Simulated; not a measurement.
# AsH₂F (singlet): PBE, r2SCAN, PBE0, B3LYP, wB97M-V, B2PLYP, PBE-QIDH over vertical spin and charge gaps and displaced geometries, cc-pVDZ, part 2 of 3

Gaussian basis; cc-pVDZ, all electrons in the functionals, frozen cores in the correlation of double hybrids and RPA. The steps go on from the part before.

### 17 B3LYP, charge 0, singlet

File in.yaml:

```yaml
crystal:
  periodic: [false, false, false]
  atoms:
    - {symbol: F, position_ang: [-0.051694, 0.000000, 1.407864]}
    - {symbol: As, position_ang: [0.040417, 0.000000, -0.342367]}
    - {symbol: H, position_ang: [-1.014957, -1.090185, -0.543926]}
    - {symbol: H, position_ang: [-1.014945, 1.090196, -0.543925]}
basis:
  gaussian: {orbitals: cc-pVDZ}
hamiltonian: {xc: {name: B3LYP}}
```

Command:

```console
dft run in.yaml --threads 1 --pin off --events-out ev --progress --plain --max-ram 2393MiB
```

Standard output, shortened:

```text
Functional definition: B3LYP
  name "B3LYP"
  cite "Stephens, Devlin, Chabalowski & Frisch, J. Phys. Chem. 98, 11623 (1994) doi:10.1021/j100096a001"
  cite "Becke, Phys. Rev. A 38, 3098 (1988) doi:10.1103/PhysRevA.38.3098"
  cite "Lee, Yang & Parr, Phys. Rev. B 37, 785 (1988) doi:10.1103/PhysRevB.37.785"
  cite "Vosko, Wilk & Nusair, Can. J. Phys. 58, 1200 (1980) doi:10.1139/p80-159"
[...]
544 factors; integrals over basis functions are off by at most 1.1e-3 eV
[...]
mean field -63591.05514239 eV, -2336.9281729174 hartree, gradient 3.3e-5 eV, S^2 0.000000; 0 other end points of the search recorded, 0 dependent functions left out
reference -63591.05530795 eV, -2336.9281790016 hartree; 22, 22 occupied and 29, 29 virtual orbitals, 544 factors
Total energy: -63591.05530795 eV, -2336.9281790016 hartree
```

Run time: 0.96 s. Hardware: 1 thread of Arm Neoverse V2, shared host.

### 18 B3LYP, charge 0, triplet

in.yaml: that of step 17 with these lines changed.

```diff
@@ -9,2 +9,3 @@
   gaussian: {orbitals: cc-pVDZ}
+magnetization: {spin_polarized: true, initial_magnetization: 2}
 hamiltonian: {xc: {name: B3LYP}}
```

Same command.

Standard output, shortened:

```text
Functional definition: B3LYP
  name "B3LYP"
  cite "Stephens, Devlin, Chabalowski & Frisch, J. Phys. Chem. 98, 11623 (1994) doi:10.1021/j100096a001"
  cite "Becke, Phys. Rev. A 38, 3098 (1988) doi:10.1103/PhysRevA.38.3098"
  cite "Lee, Yang & Parr, Phys. Rev. B 37, 785 (1988) doi:10.1103/PhysRevB.37.785"
  cite "Vosko, Wilk & Nusair, Can. J. Phys. 58, 1200 (1980) doi:10.1139/p80-159"
[...]
544 factors; integrals over basis functions are off by at most 1.1e-3 eV
[...]
mean field -63586.41253029 eV, -2336.7575600696 hartree, gradient 3.8e-5 eV, S^2 2.002407; 1 other end points of the search recorded, 0 dependent functions left out
reference -63586.41270645 eV, -2336.7575665434 hartree; 23, 21 occupied and 28, 30 virtual orbitals, 544 factors
Total energy: -63586.41270645 eV, -2336.7575665434 hartree
```

Run time: 1.8 s. Hardware: 1 thread of Arm Neoverse V2, shared host.

From the report: ⟨S²⟩ of the determinant 2.002 (pure triplet: 2.00).

From charge 0, singlet: +447.9 kJ/mol.

### 19 B3LYP, charge 1, doublet

in.yaml: that of step 18 with these lines changed.

```diff
@@ -9,3 +9,4 @@
   gaussian: {orbitals: cc-pVDZ}
-magnetization: {spin_polarized: true, initial_magnetization: 2}
+total_charge: 1
+magnetization: {spin_polarized: true, initial_magnetization: 1}
 hamiltonian: {xc: {name: B3LYP}}
```

The command is unchanged.

Standard output, shortened:

```text
Functional definition: B3LYP
  name "B3LYP"
  cite "Stephens, Devlin, Chabalowski & Frisch, J. Phys. Chem. 98, 11623 (1994) doi:10.1021/j100096a001"
  cite "Becke, Phys. Rev. A 38, 3098 (1988) doi:10.1103/PhysRevA.38.3098"
  cite "Lee, Yang & Parr, Phys. Rev. B 37, 785 (1988) doi:10.1103/PhysRevB.37.785"
  cite "Vosko, Wilk & Nusair, Can. J. Phys. 58, 1200 (1980) doi:10.1139/p80-159"
[...]
544 factors; integrals over basis functions are off by at most 1.1e-3 eV
[...]
mean field -63580.44763454 eV, -2336.5383541941 hartree, gradient 1.0e-5 eV, S^2 0.753361; 0 other end points of the search recorded, 0 dependent functions left out
reference -63580.44779772 eV, -2336.5383601910 hartree; 22, 21 occupied and 29, 30 virtual orbitals, 544 factors
Total energy: -63580.44779772 eV, -2336.5383601910 hartree
```

Wall time 1.6 s (1 thread of Arm Neoverse V2, shared host).

From the report: ⟨S²⟩ of the determinant 0.753 (pure doublet: 0.75).

From charge 0, singlet: +1023.5 kJ/mol.

### 20 B3LYP, displaced geometry v1

File in.yaml:

```yaml
crystal:
  periodic: [false, false, false]
  atoms:
    - {symbol: F, position_ang: [-0.050954, 0.012359, 1.417391]}
    - {symbol: As, position_ang: [0.040324, -0.003783, -0.343993]}
    - {symbol: H, position_ang: [-0.967086, -1.034658, -0.588166]}
    - {symbol: H, position_ang: [-1.069851, 1.082909, -0.558362]}
basis:
  gaussian: {orbitals: cc-pVDZ}
hamiltonian: {xc: {name: B3LYP}}
```

Launched as before.

Standard output, shortened:

```text
Functional definition: B3LYP
  name "B3LYP"
  cite "Stephens, Devlin, Chabalowski & Frisch, J. Phys. Chem. 98, 11623 (1994) doi:10.1021/j100096a001"
  cite "Becke, Phys. Rev. A 38, 3098 (1988) doi:10.1103/PhysRevA.38.3098"
  cite "Lee, Yang & Parr, Phys. Rev. B 37, 785 (1988) doi:10.1103/PhysRevB.37.785"
  cite "Vosko, Wilk & Nusair, Can. J. Phys. 58, 1200 (1980) doi:10.1139/p80-159"
[...]
543 factors; integrals over basis functions are off by at most 1.1e-3 eV
[...]
mean field -63590.99236524 eV, -2336.9258658999 hartree, gradient 9.4e-6 eV, S^2 0.000000; 0 other end points of the search recorded, 0 dependent functions left out
reference -63590.99252832 eV, -2336.9258718929 hartree; 22, 22 occupied and 29, 29 virtual orbitals, 543 factors
Total energy: -63590.99252832 eV, -2336.9258718929 hartree
```

It took 0.93 s on 1 thread of Arm Neoverse V2, shared host.

From charge 0, singlet: +6.1 kJ/mol.

### 21 B3LYP, displaced geometry v2

File in.yaml:

```yaml
crystal:
  periodic: [false, false, false]
  atoms:
    - {symbol: F, position_ang: [0.078047, -0.005454, 1.398547]}
    - {symbol: As, position_ang: [0.005284, 0.002920, -0.340090]}
    - {symbol: H, position_ang: [-0.973470, -1.119689, -0.549830]}
    - {symbol: H, position_ang: [-0.890349, 1.005423, -0.531615]}
basis:
  gaussian: {orbitals: cc-pVDZ}
hamiltonian: {xc: {name: B3LYP}}
```

Same command.

Standard output, shortened:

```text
Functional definition: B3LYP
  name "B3LYP"
  cite "Stephens, Devlin, Chabalowski & Frisch, J. Phys. Chem. 98, 11623 (1994) doi:10.1021/j100096a001"
  cite "Becke, Phys. Rev. A 38, 3098 (1988) doi:10.1103/PhysRevA.38.3098"
  cite "Lee, Yang & Parr, Phys. Rev. B 37, 785 (1988) doi:10.1103/PhysRevB.37.785"
  cite "Vosko, Wilk & Nusair, Can. J. Phys. 58, 1200 (1980) doi:10.1139/p80-159"
[...]
543 factors; integrals over basis functions are off by at most 9.5e-4 eV
[...]
mean field -63590.60845123 eV, -2336.9117573201 hartree, gradient 3.7e-5 eV, S^2 0.000000; 0 other end points of the search recorded, 0 dependent functions left out
reference -63590.60861390 eV, -2336.9117632984 hartree; 22, 22 occupied and 29, 29 virtual orbitals, 543 factors
Total energy: -63590.60861390 eV, -2336.9117632984 hartree
```

Run time: 0.99 s. Hardware: 1 thread of Arm Neoverse V2, shared host.

From charge 0, singlet: +43.1 kJ/mol.

### 22 wB97M-V, charge 0, singlet

File in.yaml:

```yaml
crystal:
  periodic: [false, false, false]
  atoms:
    - {symbol: F, position_ang: [-0.051694, 0.000000, 1.407864]}
    - {symbol: As, position_ang: [0.040417, 0.000000, -0.342367]}
    - {symbol: H, position_ang: [-1.014957, -1.090185, -0.543926]}
    - {symbol: H, position_ang: [-1.014945, 1.090196, -0.543925]}
basis:
  gaussian: {orbitals: cc-pVDZ}
hamiltonian: {xc: {name: wB97M-V}}
output: {forces: true, orbitals: {seedname: orbitals}}
```

Same command.

Standard output, shortened:

```text
Functional definition: wB97M-V
  name "wB97M-V"
  cite "Mardirossian & Head-Gordon, J. Chem. Phys. 144, 214110 (2016) doi:10.1063/1.4952647"
  cite "Becke, J. Chem. Phys. 107, 8554 (1997) doi:10.1063/1.475007"
  cite "Vydrov & Van Voorhis, J. Chem. Phys. 133, 244103 (2010) doi:10.1063/1.3521275"
  # Of w^i u^j: cxij and so on, Table III.
[...]
  gx(w, u) = 1 - cx + cx01*u + cx10*w
[...]
Total energy: -63585.56644640 eV, -2336.7264670601 hartree
Atom 0 at    -0.051694     0.000000     1.407864 Å, force     0.030515    -0.000000     0.560001 eV/Å
Atom 1 at     0.040417     0.000000    -0.342367 Å, force    -0.037861     0.000000    -0.461921 eV/Å
Atom 2 at    -1.014957    -1.090185    -0.543926 Å, force     0.003673     0.002819    -0.049040 eV/Å
Atom 3 at    -1.014945     1.090196    -0.543925 Å, force     0.003673    -0.002819    -0.049040 eV/Å
Dipole moment:    -0.045177     0.000000    -0.419854 e Å
```

Wall time 4.8 s (1 thread of Arm Neoverse V2, shared host).

### 23 wB97M-V, charge 0, triplet

in.yaml: that of step 22 with these lines changed.

```diff
@@ -9,2 +9,3 @@
   gaussian: {orbitals: cc-pVDZ}
+magnetization: {spin_polarized: true, initial_magnetization: 2}
 hamiltonian: {xc: {name: wB97M-V}}
```

Same command.

Standard output:

```text
Functional definition: wB97M-V
  name "wB97M-V"
  cite "Mardirossian & Head-Gordon, J. Chem. Phys. 144, 214110 (2016) doi:10.1063/1.4952647"
  cite "Becke, J. Chem. Phys. 107, 8554 (1997) doi:10.1063/1.475007"
  cite "Vydrov & Van Voorhis, J. Chem. Phys. 133, 244103 (2010) doi:10.1063/1.3521275"
  # Of w^i u^j: cxij and so on, Table III.
  parameter omega = 0.3/bohr
  parameter cx = 0.15
  parameter cx01 = 1.007
  parameter cx10 = 0.259
  parameter css00 = 0.443
  parameter css04 = -1.437
  parameter css10 = -4.535
  parameter css20 = -3.390
  parameter css43 = 4.278
  parameter cos00 = 1.000
  parameter cos10 = 1.358
  parameter cos20 = 2.924
  parameter cos21 = -8.812
  parameter cos60 = -1.390
  parameter cos61 = 9.142
  parameter b = 6.0
  parameter c = 0.01
  gx(w, u) = 1 - cx + cx01*u + cx10*w
  gss(w, u) = css00 + css04*u^4 + css10*w + css20*w^2 + css43*w^4*u^3
  gos(w, u) = cos00 + cos10*w + (cos20 + cos21*u)*w^2 + (cos60 + cos61*u)*w^6
  exchange = spin_sum(e_x_unif_sr(omega)*gx(b97_w, b97_u_x)) + cx*exact_x_sr(omega) + exact_x_lr(omega)
  correlation = spin_sum(e_c_pw_mod_same_spin*gss(b97_w, b97_u_same))
      + integral(e_c_pw_mod_opposite_spin*gos(b97_w_opposite, b97_u_opposite)) + vv10(b, c)
544 factors; integrals over basis functions are off by at most 1.1e-3 eV
140 factors; integrals over basis functions are off by at most 3.9e-6 eV
mean field evaluation 1: about -63579.0927 eV, gradient 2.1e1 eV
mean field evaluation 2: about -63577.7341 eV, gradient 3.2e1 eV
mean field evaluation 4: about -63580.8134 eV, gradient 5.0e-1 eV
mean field evaluation 8: about -63580.8552 eV, gradient 4.2e-2 eV
mean field evaluation 16: about -63580.8553 eV, gradient 1.9e-4 eV
mean field -63580.85532374 eV, -2336.5533364957 hartree, gradient 7.6e-5 eV, S^2 2.002866; 1 other end points of the search recorded, 0 dependent functions left out
the calculation of the forces begins
reference -63580.85535071 eV, -2336.5533374870 hartree; 23, 21 occupied and 28, 30 virtual orbitals, 544 factors
Total energy: -63580.85535071 eV, -2336.5533374870 hartree
Atom 0 at    -0.051694     0.000000     1.407864 Å, force    -0.216243     0.000000     3.562475 eV/Å
Atom 1 at     0.040417     0.000000    -0.342367 Å, force    -1.574198     0.000010    -3.952119 eV/Å
Atom 2 at    -1.014957    -1.090185    -0.543926 Å, force     0.895217    -0.613774     0.194822 eV/Å
Atom 3 at    -1.014945     1.090196    -0.543925 Å, force     0.895224     0.613764     0.194822 eV/Å
Dipole moment:    -0.023923     0.000000    -0.396928 e Å
```

Wall time 9.5 s (1 thread of Arm Neoverse V2, shared host).

From the report: ⟨S²⟩ of the determinant 2.003 (pure triplet: 2.00).

From charge 0, singlet: +454.6 kJ/mol.

### 24 wB97M-V, charge 1, doublet

in.yaml: that of step 23 with these lines changed.

```diff
@@ -9,4 +9,5 @@
   gaussian: {orbitals: cc-pVDZ}
-magnetization: {spin_polarized: true, initial_magnetization: 2}
+total_charge: 1
+magnetization: {spin_polarized: true, initial_magnetization: 1}
 hamiltonian: {xc: {name: wB97M-V}}
-output: {forces: true, orbitals: {seedname: orbitals}}
+output: {orbitals: {seedname: orbitals}}
```

Launched as before.

Standard output, shortened:

```text
Functional definition: wB97M-V
  name "wB97M-V"
  cite "Mardirossian & Head-Gordon, J. Chem. Phys. 144, 214110 (2016) doi:10.1063/1.4952647"
  cite "Becke, J. Chem. Phys. 107, 8554 (1997) doi:10.1063/1.475007"
  cite "Vydrov & Van Voorhis, J. Chem. Phys. 133, 244103 (2010) doi:10.1063/1.3521275"
  # Of w^i u^j: cxij and so on, Table III.
[...]
  gx(w, u) = 1 - cx + cx01*u + cx10*w
[...]
544 factors; integrals over basis functions are off by at most 1.1e-3 eV
140 factors; integrals over basis functions are off by at most 3.9e-6 eV
[...]
mean field -63574.99696075 eV, -2336.3380456271 hartree, gradient 3.6e-5 eV, S^2 0.753388; 0 other end points of the search recorded, 0 dependent functions left out
reference -63574.99698665 eV, -2336.3380465785 hartree; 22, 21 occupied and 29, 30 virtual orbitals, 544 factors
Total energy: -63574.99698665 eV, -2336.3380465785 hartree
```

Wall time 7.5 s (1 thread of Arm Neoverse V2, shared host).

From the report: ⟨S²⟩ of the determinant 0.753 (pure doublet: 0.75).

From charge 0, singlet: +1019.8 kJ/mol.

### 25 wB97M-V, displaced geometry v1

File in.yaml:

```yaml
crystal:
  periodic: [false, false, false]
  atoms:
    - {symbol: F, position_ang: [-0.050954, 0.012359, 1.417391]}
    - {symbol: As, position_ang: [0.040324, -0.003783, -0.343993]}
    - {symbol: H, position_ang: [-0.967086, -1.034658, -0.588166]}
    - {symbol: H, position_ang: [-1.069851, 1.082909, -0.558362]}
basis:
  gaussian: {orbitals: cc-pVDZ}
hamiltonian: {xc: {name: wB97M-V}}
output: {orbitals: {seedname: orbitals}}
```

Same command.

Standard output, shortened:

```text
Functional definition: wB97M-V
  name "wB97M-V"
  cite "Mardirossian & Head-Gordon, J. Chem. Phys. 144, 214110 (2016) doi:10.1063/1.4952647"
  cite "Becke, J. Chem. Phys. 107, 8554 (1997) doi:10.1063/1.475007"
  cite "Vydrov & Van Voorhis, J. Chem. Phys. 133, 244103 (2010) doi:10.1063/1.3521275"
  # Of w^i u^j: cxij and so on, Table III.
[...]
  gx(w, u) = 1 - cx + cx01*u + cx10*w
[...]
543 factors; integrals over basis functions are off by at most 1.1e-3 eV
141 factors; integrals over basis functions are off by at most 4.2e-6 eV
[...]
mean field -63585.50575792 eV, -2336.7242367996 hartree, gradient 1.2e-5 eV, S^2 0.000000; 0 other end points of the search recorded, 0 dependent functions left out
reference -63585.50578459 eV, -2336.7242377798 hartree; 22, 22 occupied and 29, 29 virtual orbitals, 543 factors
Total energy: -63585.50578459 eV, -2336.7242377798 hartree
```

It took 3.9 s on 1 thread of Arm Neoverse V2, shared host.

From charge 0, singlet: +5.9 kJ/mol.

### 26 wB97M-V, displaced geometry v2

File in.yaml:

```yaml
crystal:
  periodic: [false, false, false]
  atoms:
    - {symbol: F, position_ang: [0.078047, -0.005454, 1.398547]}
    - {symbol: As, position_ang: [0.005284, 0.002920, -0.340090]}
    - {symbol: H, position_ang: [-0.973470, -1.119689, -0.549830]}
    - {symbol: H, position_ang: [-0.890349, 1.005423, -0.531615]}
basis:
  gaussian: {orbitals: cc-pVDZ}
hamiltonian: {xc: {name: wB97M-V}}
output: {orbitals: {seedname: orbitals}}
```

Same command.

Standard output, shortened:

```text
Functional definition: wB97M-V
  name "wB97M-V"
  cite "Mardirossian & Head-Gordon, J. Chem. Phys. 144, 214110 (2016) doi:10.1063/1.4952647"
  cite "Becke, J. Chem. Phys. 107, 8554 (1997) doi:10.1063/1.475007"
  cite "Vydrov & Van Voorhis, J. Chem. Phys. 133, 244103 (2010) doi:10.1063/1.3521275"
  # Of w^i u^j: cxij and so on, Table III.
[...]
  gx(w, u) = 1 - cx + cx01*u + cx10*w
[...]
543 factors; integrals over basis functions are off by at most 9.5e-4 eV
141 factors; integrals over basis functions are off by at most 3.3e-6 eV
[...]
mean field -63585.16550916 eV, -2336.7117328884 hartree, gradient 1.4e-5 eV, S^2 0.000000; 0 other end points of the search recorded, 0 dependent functions left out
reference -63585.16553520 eV, -2336.7117338453 hartree; 22, 22 occupied and 29, 29 virtual orbitals, 543 factors
Total energy: -63585.16553520 eV, -2336.7117338453 hartree
```

Wall time 4.1 s (1 thread of Arm Neoverse V2, shared host).

From charge 0, singlet: +38.7 kJ/mol.

### 27 B2PLYP, charge 0, singlet

File in.yaml:

```yaml
crystal:
  periodic: [false, false, false]
  atoms:
    - {symbol: F, position_ang: [-0.051694, 0.000000, 1.407864]}
    - {symbol: As, position_ang: [0.040417, 0.000000, -0.342367]}
    - {symbol: H, position_ang: [-1.014957, -1.090185, -0.543926]}
    - {symbol: H, position_ang: [-1.014945, 1.090196, -0.543925]}
basis:
  gaussian: {orbitals: cc-pVDZ}
hamiltonian: {xc: {name: B2PLYP}}
correlation: {electrons: outside_noble_gas}
```

Same command.

Standard output, shortened:

```text
Functional definition: B2PLYP
  name "B2PLYP"
  cite "Grimme, J. Chem. Phys. 124, 034108 (2006) doi:10.1063/1.2148954"
  cite "Becke, Phys. Rev. A 38, 3098 (1988) doi:10.1103/PhysRevA.38.3098"
  cite "Lee, Yang & Parr, Phys. Rev. B 37, 785 (1988) doi:10.1103/PhysRevB.37.785"
[...]
544 factors; integrals over basis functions are off by at most 1.1e-3 eV
[...]
mean field -63573.64903100 eV, -2336.2885101221 hartree, gradient 4.6e-6 eV, S^2 0.000000; 0 other end points of the search recorded, 0 dependent functions left out
15 core orbitals not correlated: weight in the atoms' cores, before any rotation towards them, 0.998 or more for the frozen orbitals, at most 0.002 for the correlated occupied ones
reference -63573.64913588 eV, -2336.2885139763 hartree; 7, 7 occupied and 29, 29 virtual orbitals, 544 factors
second order -9.96031006 eV of doubles, -0.00000000 eV of singles
Total energy: -63576.33841959 eV, -2336.3873433300 hartree
```

It took 1.4 s on 1 thread of Arm Neoverse V2, shared host.

### 28 B2PLYP, charge 0, triplet

in.yaml: that of step 27 with these lines changed.

```diff
@@ -9,2 +9,3 @@
   gaussian: {orbitals: cc-pVDZ}
+magnetization: {spin_polarized: true, initial_magnetization: 2}
 hamiltonian: {xc: {name: B2PLYP}}
```

The command is unchanged.

Standard output, shortened:

```text
Functional definition: B2PLYP
  name "B2PLYP"
  cite "Grimme, J. Chem. Phys. 124, 034108 (2006) doi:10.1063/1.2148954"
  cite "Becke, Phys. Rev. A 38, 3098 (1988) doi:10.1103/PhysRevA.38.3098"
  cite "Lee, Yang & Parr, Phys. Rev. B 37, 785 (1988) doi:10.1103/PhysRevB.37.785"
[...]
544 factors; integrals over basis functions are off by at most 1.1e-3 eV
[...]
mean field -63568.97842554 eV, -2336.1168685373 hartree, gradient 5.4e-6 eV, S^2 2.005285; 2 other end points of the search recorded, 0 dependent functions left out
15 core orbitals not correlated: weight in the atoms' cores, before any rotation towards them, 0.998 or more for the frozen orbitals, at most 0.002 for the correlated occupied ones
reference -63568.97853797 eV, -2336.1168726690 hartree; 8, 6 occupied and 28, 30 virtual orbitals, 544 factors
second order -9.85367003 eV of doubles, -0.00000000 eV of singles
Total energy: -63571.63902888 eV, -2336.2146439066 hartree
```

Wall time 2.4 s (1 thread of Arm Neoverse V2, shared host).

From the report: ⟨S²⟩ of the determinant 2.005 (pure triplet: 2.00).

From charge 0, singlet: +453.4 kJ/mol.

### 29 B2PLYP, charge 1, doublet

in.yaml: that of step 28 with these lines changed.

```diff
@@ -9,3 +9,4 @@
   gaussian: {orbitals: cc-pVDZ}
-magnetization: {spin_polarized: true, initial_magnetization: 2}
+total_charge: 1
+magnetization: {spin_polarized: true, initial_magnetization: 1}
 hamiltonian: {xc: {name: B2PLYP}}
```

The command is unchanged.

Standard output, shortened:

```text
Functional definition: B2PLYP
  name "B2PLYP"
  cite "Grimme, J. Chem. Phys. 124, 034108 (2006) doi:10.1063/1.2148954"
  cite "Becke, Phys. Rev. A 38, 3098 (1988) doi:10.1103/PhysRevA.38.3098"
  cite "Lee, Yang & Parr, Phys. Rev. B 37, 785 (1988) doi:10.1103/PhysRevB.37.785"
[...]
544 factors; integrals over basis functions are off by at most 1.1e-3 eV
[...]
mean field -63563.20162116 eV, -2335.9045748921 hartree, gradient 5.9e-6 eV, S^2 0.757241; 2 other end points of the search recorded, 0 dependent functions left out
15 core orbitals not correlated: weight in the atoms' cores, before any rotation towards them, 0.998 or more for the frozen orbitals, at most 0.001 for the correlated occupied ones
reference -63563.20172482 eV, -2335.9045787017 hartree; 7, 6 occupied and 29, 30 virtual orbitals, 544 factors
second order -9.78854586 eV of doubles, -0.00000000 eV of singles
Total energy: -63565.84463221 eV, -2336.0017037566 hartree
```

Run time: 3.1 s. Hardware: 1 thread of Arm Neoverse V2, shared host.

From the report: ⟨S²⟩ of the determinant 0.757 (pure doublet: 0.75).

From charge 0, singlet: +1012.5 kJ/mol.

### 30 B2PLYP, displaced geometry v1

File in.yaml:

```yaml
crystal:
  periodic: [false, false, false]
  atoms:
    - {symbol: F, position_ang: [-0.050954, 0.012359, 1.417391]}
    - {symbol: As, position_ang: [0.040324, -0.003783, -0.343993]}
    - {symbol: H, position_ang: [-0.967086, -1.034658, -0.588166]}
    - {symbol: H, position_ang: [-1.069851, 1.082909, -0.558362]}
basis:
  gaussian: {orbitals: cc-pVDZ}
hamiltonian: {xc: {name: B2PLYP}}
correlation: {electrons: outside_noble_gas}
```

Same command.

Standard output, shortened:

```text
Functional definition: B2PLYP
  name "B2PLYP"
  cite "Grimme, J. Chem. Phys. 124, 034108 (2006) doi:10.1063/1.2148954"
  cite "Becke, Phys. Rev. A 38, 3098 (1988) doi:10.1103/PhysRevA.38.3098"
  cite "Lee, Yang & Parr, Phys. Rev. B 37, 785 (1988) doi:10.1103/PhysRevB.37.785"
[...]
543 factors; integrals over basis functions are off by at most 1.1e-3 eV
[...]
mean field -63573.58392898 eV, -2336.2861176672 hartree, gradient 5.5e-6 eV, S^2 0.000000; 0 other end points of the search recorded, 0 dependent functions left out
15 core orbitals not correlated: weight in the atoms' cores, before any rotation towards them, 0.998 or more for the frozen orbitals, at most 0.002 for the correlated occupied ones
reference -63573.58403217 eV, -2336.2861214592 hartree; 7, 7 occupied and 29, 29 virtual orbitals, 543 factors
second order -9.97637335 eV of doubles, -0.00000000 eV of singles
Total energy: -63576.27765297 eV, -2336.3851101980 hartree
```

Run time: 1.3 s. Hardware: 1 thread of Arm Neoverse V2, shared host.

From charge 0, singlet: +5.9 kJ/mol.

[end of part 2 of 3]
